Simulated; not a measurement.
# H9NSi2Sn: reading failed and doubtful runs

4 inputs were typed for H9NSi2Sn. Each is run as it stands; the log then has to tell whether the result can be used.

The runs use an electronic-structure code, Gaussian basis; the settings change from run to run.

## (1) The geometry

The structure was relaxed beforehand with PBE0-D4 in a triple-zeta def2 set. Sn takes a core potential in def2 sets; no spin-orbit term is included.

SMILES `[SiH3][N]([SiH3])[SnH3]`, 13 atoms, charge 0, spin multiplicity 1.

Atoms are counted from 1 here; the program's logs count them from 0.

Bond lengths: Si1–N2 1.727 Å, Si1–H5 1.489 Å, Si1–H6 1.492 Å, Si1–H7 1.487 Å, N2–Si3 1.727 Å, N2–Sn4 2.050 Å, Si3–H8 1.492 Å, Si3–H9 1.489 Å, Si3–H10 1.487 Å, Sn4–H11 1.702 Å, Sn4–H12 1.707 Å, Sn4–H13 1.702 Å. Angles: N2–Si1–H5 109.2°, N2–Si1–H6 113.0°, N2–Si1–H7 109.6°, H5–Si1–H6 107.2°, H5–Si1–H7 109.9°, H6–Si1–H7 107.8°, Si1–N2–Si3 121.5°, Si1–N2–Sn4 118.9°, Si3–N2–Sn4 118.9°, N2–Si3–H8 113.0°, N2–Si3–H9 109.2°, N2–Si3–H10 109.7°, H8–Si3–H9 107.2°, H8–Si3–H10 107.8°, H9–Si3–H10 109.9°, N2–Sn4–H11 106.0°, N2–Sn4–H12 108.8°, N2–Sn4–H13 106.0° and more.

## (2) Attempt 1

The input, in.yaml:

```yaml
crystal:
  periodic: [false, false, false]
  atoms:
    - {symbol: Si, position_ang: [-0.891994, 1.217087, -0.942865]}
    - {symbol: N, position_ang: [0.077266, 0.111541, -0.037660]}
    - {symbol: Si, position_ang: [1.090608, 0.646823, 1.253740]}
    - {symbol: Sn, position_ang: [-0.184052, -1.901576, -0.324201]}
    - {symbol: H, position_ang: [-1.131683, 0.660001, -2.302598]}
    - {symbol: H, position_ang: [-2.227664, 1.462563, -0.325778]}
    - {symbol: H, position_ang: [-0.191449, 2.524826, -1.048646]}
    - {symbol: H, position_ang: [0.377202, 0.725658, 2.561373]}
    - {symbol: H, position_ang: [2.215521, -0.313607, 1.423707]}
    - {symbol: H, position_ang: [1.623911, 2.000132, 0.943514]}
    - {symbol: H, position_ang: [-0.581082, -2.093887, -1.968020]}
    - {symbol: H, position_ang: [-1.450463, -2.442564, 0.684964]}
    - {symbol: H, position_ang: [1.294480, -2.631598, 0.097270]}
basis:
  gaussian: {orbitals: x2c-TZVPPall, fitting: {mean_field: cc-pVTZ-jkfit}}
hamiltonian: {xc: {name: LC-wPBE}}
output: {forces: true}
```

On the command line:

```sh
$ dft run in.yaml --threads 4 --pin off --events-out ev --progress --plain --max-ram 10444MiB
```

Output:

```text
Functional definition: LC-wPBE
  name "LC-wPBE"
  cite "Vydrov & Scuseria, J. Chem. Phys. 125, 234109 (2006) doi:10.1063/1.2409292"
  cite "Heyd & Scuseria, J. Chem. Phys. 120, 7274 (2004) doi:10.1063/1.1668634"
  cite "Ernzerhof & Perdew, J. Chem. Phys. 109, 3313 (1998) doi:10.1063/1.476928"
  cite "Perdew, Burke & Ernzerhof, Phys. Rev. Lett. 77, 3865 (1996) doi:10.1103/PhysRevLett.77.3865"
  parent pbe
  parameter omega = 0.4/bohr
  exchange = pbe_x_sr(omega) + exact_x_lr(omega)
  correlation = pbe_c
Error: <dir> the basis set cc-pVTZ-JKFIT has no functions for Sn
```

It took 0.15 s on 4 threads of Arm Neoverse V1, shared host.

What is wrong: Refused before any calculation. The fitting set named has no entry for an element of this molecule. Cure: leave the fitting key out, or name a set that covers all elements and suits the basis.

## (3) Attempt 2

The input, in.yaml:

```yaml
crystal:
  periodic: [false, false, false]
  atoms:
    - {symbol: Si, position_ang: [-1.869393, 2.429755, -1.461093]}
    - {symbol: N, position_ang: [0.147431, 0.133617, -0.048371]}
    - {symbol: Si, position_ang: [1.917764, 1.171533, 2.304502]}
    - {symbol: Sn, position_ang: [-0.436032, -3.363263, -0.441401]}
    - {symbol: H, position_ang: [-2.206660, 1.476020, -4.256181]}
    - {symbol: H, position_ang: [-3.891465, 3.012327, -0.794864]}
    - {symbol: H, position_ang: [-0.630402, 5.236123, -2.613027]}
    - {symbol: H, position_ang: [1.046679, 1.199486, 4.958772]}
    - {symbol: H, position_ang: [3.863776, -0.695413, 2.481500]}
    - {symbol: H, position_ang: [2.822882, 3.665969, 1.971296]}
    - {symbol: H, position_ang: [-0.783495, -4.397582, -3.561274]}
    - {symbol: H, position_ang: [-3.168920, -4.976330, 1.145372]}
    - {symbol: H, position_ang: [2.545193, -5.134444, 0.492197]}
basis:
  gaussian: {orbitals: x2c-TZVPPall}
magnetization: {spin_polarized: true, initial_magnetization: 2}
hamiltonian: {xc: {name: wB97}}
output: {forces: true}
```

Launched as before.

Output:

```text
Functional definition: wB97
  name "wB97"
  cite "Chai & Head-Gordon, J. Chem. Phys. 128, 084106 (2008) doi:10.1063/1.2834918"
  cite "Becke, J. Chem. Phys. 107, 8554 (1997) doi:10.1063/1.475007"
  parameter omega = 0.4/bohr
  parameter cx1 = 1.13116
  parameter cx2 = -2.74915
  parameter cx3 = 12.0900
  parameter cx4 = -5.71642
  parameter css1 = -2.55352
  parameter css2 = 11.8926
  parameter css3 = -26.9452
  parameter css4 = 17.0927
  parameter cos1 = 3.99051
  parameter cos2 = -17.0066
  parameter cos3 = 1.07292
  parameter cos4 = 8.88211
  # The coefficients of nought are those of the uniform gas.
  exchange = spin_sum(e_x_unif_sr(omega)*poly(b97_u_x, 1, cx1, cx2, cx3, cx4)) + exact_x_lr(omega)
  correlation = spin_sum(e_c_pw_same_spin*poly(b97_u_same, 1, css1, css2, css3, css4))
      + integral(e_c_pw_opposite_spin*poly(b97_u_opposite, 1, cos1, cos2, cos3, cos4))
1858 factors; their error is unknown
574 factors; integrals over basis functions are off by at most 2.2e-4 eV
mean field evaluation 1: about -185442.1154 eV, gradient 6.6e1 eV
mean field evaluation 2: about -185236.0555 eV, gradient 7.8e1 eV
mean field evaluation 4: about -185350.4819 eV, gradient 1.2e2 eV
mean field evaluation 8: about -185477.9483 eV, gradient 9.7e0 eV
mean field evaluation 16: about -185468.7805 eV, gradient 5.8e1 eV
mean field evaluation 32: about -185480.7511 eV, gradient 7.4e-1 eV
mean field evaluation 64: about -185482.0822 eV, gradient 1.5e-2 eV
Error: SIGTERM received: run cancelled behind 70 evaluations of the mean field
```

Wall time 91 s (4 threads of Arm Neoverse V1, shared host).

Diagnosis: Time ran out. The coordinates are in bohr but typed as ångström. The shortest distance is 2.21 Å (Si1–H6), against 1.49 Å in the relaxed molecule. It also asks for charge 0 and multiplicity 3, another species or state than the molecule above. Cure: take the coordinates from the file in ångström, and set charge and spin to those of the species named.

## (4) Attempt 3

The input, in.yaml:

```yaml
crystal:
  periodic: [false, false, false]
  atoms:
    - {symbol: Si, position_ang: [-0.891994, 1.217087, -0.942865]}
    - {symbol: N, position_ang: [0.077266, 0.111541, -0.037660]}
    - {symbol: Si, position_ang: [1.090608, 0.646823, 1.253740]}
    - {symbol: Sn, position_ang: [-0.184052, -1.901576, -0.324201]}
    - {symbol: H, position_ang: [-1.131683, 0.660001, -2.302598]}
    - {symbol: H, position_ang: [-2.227664, 1.462563, -0.325778]}
    - {symbol: H, position_ang: [-0.191449, 2.524826, -1.048646]}
    - {symbol: H, position_ang: [0.377202, 0.725658, 2.561373]}
    - {symbol: H, position_ang: [2.215521, -0.313607, 1.423707]}
    - {symbol: H, position_ang: [1.623911, 2.000132, 0.943514]}
    - {symbol: H, position_ang: [-0.581082, -2.093887, -1.968020]}
    - {symbol: H, position_ang: [-1.450463, -2.442564, 0.684964]}
    - {symbol: H, position_ang: [1.294480, -2.631598, 0.097270]}
basis:
  gaussian: {orbitals: def2-mTZVPP, final_grid: {core_spheres: 8, valence_spheres: 7, degree: 23}}
hamiltonian: {xc: {name: PBE0}, dispersion: d4}
```

The command is unchanged.

Output:

```text
Functional definition: PBE0
  name "PBE0"
  cite "Adamo & Barone, J. Chem. Phys. 110, 6158 (1999) doi:10.1063/1.478522"
  cite "Perdew, Burke & Ernzerhof, Phys. Rev. Lett. 77, 3865 (1996) doi:10.1103/PhysRevLett.77.3865"
  parent pbe
  parameter a = 0.25
  parameter kappa = 0.804
  parameter beta = 0.06672455060314922
  exchange = (1 - a)*pbe_x(kappa = kappa, mu = beta*pi^2/3) + a*exact_x
  correlation = pbe_c(beta = beta)
1620 factors; their error is unknown
mean field evaluation 1: about -23207.6249 eV, gradient 6.5e1 eV
mean field evaluation 2: about -23180.6172 eV, gradient 1.2e2 eV
mean field evaluation 4: about -23215.7220 eV, gradient 2.7e0 eV
mean field evaluation 8: about -23215.7402 eV, gradient 3.0e-2 eV
mean field evaluation 16: about -23215.9338 eV, gradient 6.3e-5 eV
mean field -23215.93384407 eV, -853.1698324443 hartree, gradient 6.3e-5 eV, S^2 0.000000; 0 other end points of the search recorded, 0 dependent functions left out
reference -23215.93389437 eV, -853.1698342930 hartree; 33, 33 occupied and 126, 126 virtual orbitals, 1620 factors
Total energy: -23216.24624974 eV, -853.1813131412 hartree
```

Run time: 1.4 s. Hardware: 4 threads of Arm Neoverse V1, shared host; peak memory 0.35 GiB.

The program accepted this input and the run converged.

## (5) Attempt 4

The input, in.yaml:

```yaml
crystal:
  periodic: [false, false, false]
  atoms:
    - {symbol: Si, position_ang: [-1.026909, 1.154410, -0.921441]}
    - {symbol: N, position_ang: [0.038942, -0.040097, -0.047219]}
    - {symbol: Si, position_ang: [1.096532, 0.607103, 1.534984]}
    - {symbol: Sn, position_ang: [-0.267066, -1.949663, -0.337288]}
    - {symbol: H, position_ang: [-1.295245, 0.688463, -2.240975]}
    - {symbol: H, position_ang: [-2.206012, 1.415015, -0.317506]}
    - {symbol: H, position_ang: [-0.243001, 2.622763, -0.986294]}
    - {symbol: H, position_ang: [0.187052, 0.807965, 2.490898]}
    - {symbol: H, position_ang: [2.148551, -0.221754, 1.305021]}
    - {symbol: H, position_ang: [1.732829, 2.108397, 0.955366]}
    - {symbol: H, position_ang: [-0.628377, -2.009554, -1.844874]}
    - {symbol: H, position_ang: [-1.554971, -2.438536, 0.595051]}
    - {symbol: H, position_ang: [1.138741, -2.822670, 0.068396]}
basis:
  gaussian: {orbitals: def2-mTZVP}
total_charge: 1
magnetization: {spin_polarized: true, initial_magnetization: 1}
hamiltonian: {xc: {name: RPBE}, dispersion: d3bjatm}
relax: {f_tol: 0.0001, max_steps: 1}
```

Launched as before.

Output:

```text
Functional definition: RPBE
  name "RPBE"
  cite "Hammer, Hansen & Nørskov, Phys. Rev. B 59, 7413 (1999) doi:10.1103/PhysRevB.59.7413"
  cite "Perdew, Burke & Ernzerhof, Phys. Rev. Lett. 77, 3865 (1996) doi:10.1103/PhysRevLett.77.3865"
  parameter kappa = 0.804
  parameter beta = 0.06672455060314922
  exchange = rpbe_x(kappa = kappa, mu = beta*pi^2/3)
  correlation = pbe_c(beta = beta)
1339 factors; their error is unknown
mean field evaluation 1: about -23189.2296 eV, gradient 7.2e1 eV
mean field evaluation 2: about -23014.6813 eV, gradient 1.3e2 eV
mean field evaluation 4: about -23210.3630 eV, gradient 1.7e1 eV
mean field evaluation 8: about -23213.1405 eV, gradient 1.0e0 eV
mean field evaluation 16: about -23213.1266 eV, gradient 1.1e-3 eV
mean field evaluation 32: about -23211.6132 eV, gradient 3.9e0 eV
mean field -23213.12664187 eV, -853.0666696664 hartree, gradient 1.4e-5 eV, S^2 0.754578; 3 other end points of the search recorded, 0 dependent functions left out
the calculation of the forces begins
reference -23213.12670452 eV, -853.0666719688 hartree; 33, 32 occupied and 93, 94 virtual orbitals, 1339 factors
relax step   1: F+E_penalty+E_count = -23215.12158654 eV  Δ(F+E_penalty+E_count) = +0.000e0 eV  max|allowed force component| = 5.846e0 eV/Å  Δτ_max = 0.0000 Å  (75 SCF iters, accepted)
Error: geometry relaxation did not converge after 1 steps: max|allowed force component| = 5.85e0 eV/Å (threshold 1.0e-4). Raise `relax.max_steps` over both its present limit and 1, loosen `relax.f_tol`, or start from a geometry closer to equilibrium. Where this run's directory can be resumed (`checkpoint.write`), a resume goes on for up to `relax.max_steps` more
```

Wall time 4.1 s (4 threads of Arm Neoverse V1, shared host); peak memory 0.25 GiB.

**Diagnosis.** The run did not converge. The relaxation is allowed too few steps for its threshold. The start was also shaken off the relaxed geometry, so there is far to go. It also asks for charge 1 and multiplicity 2, another species or state than the molecule above. Cure: raise relax.max_steps, and set charge and spin to those of the species named.

## (6) How the tries ended

```csv
attempt,level,ended,cause,time
1,LC-wPBE/x2c-TZVPPall,refused,the fitting set named has no entry for an element of this molecule,0.15 s
2,wB97/x2c-TZVPPall,timeout,the coordinates are in bohr but typed as ångström,91 s
3,PBE0/def2-mTZVPP,converged,,1.4 s
4,RPBE/def2-mTZVP,not converged,the relaxation is allowed too few steps for its threshold,4.1 s
```

1 refused, 1 timeout, 1 converged, 1 not converged. A refusal costs next to no computing time.
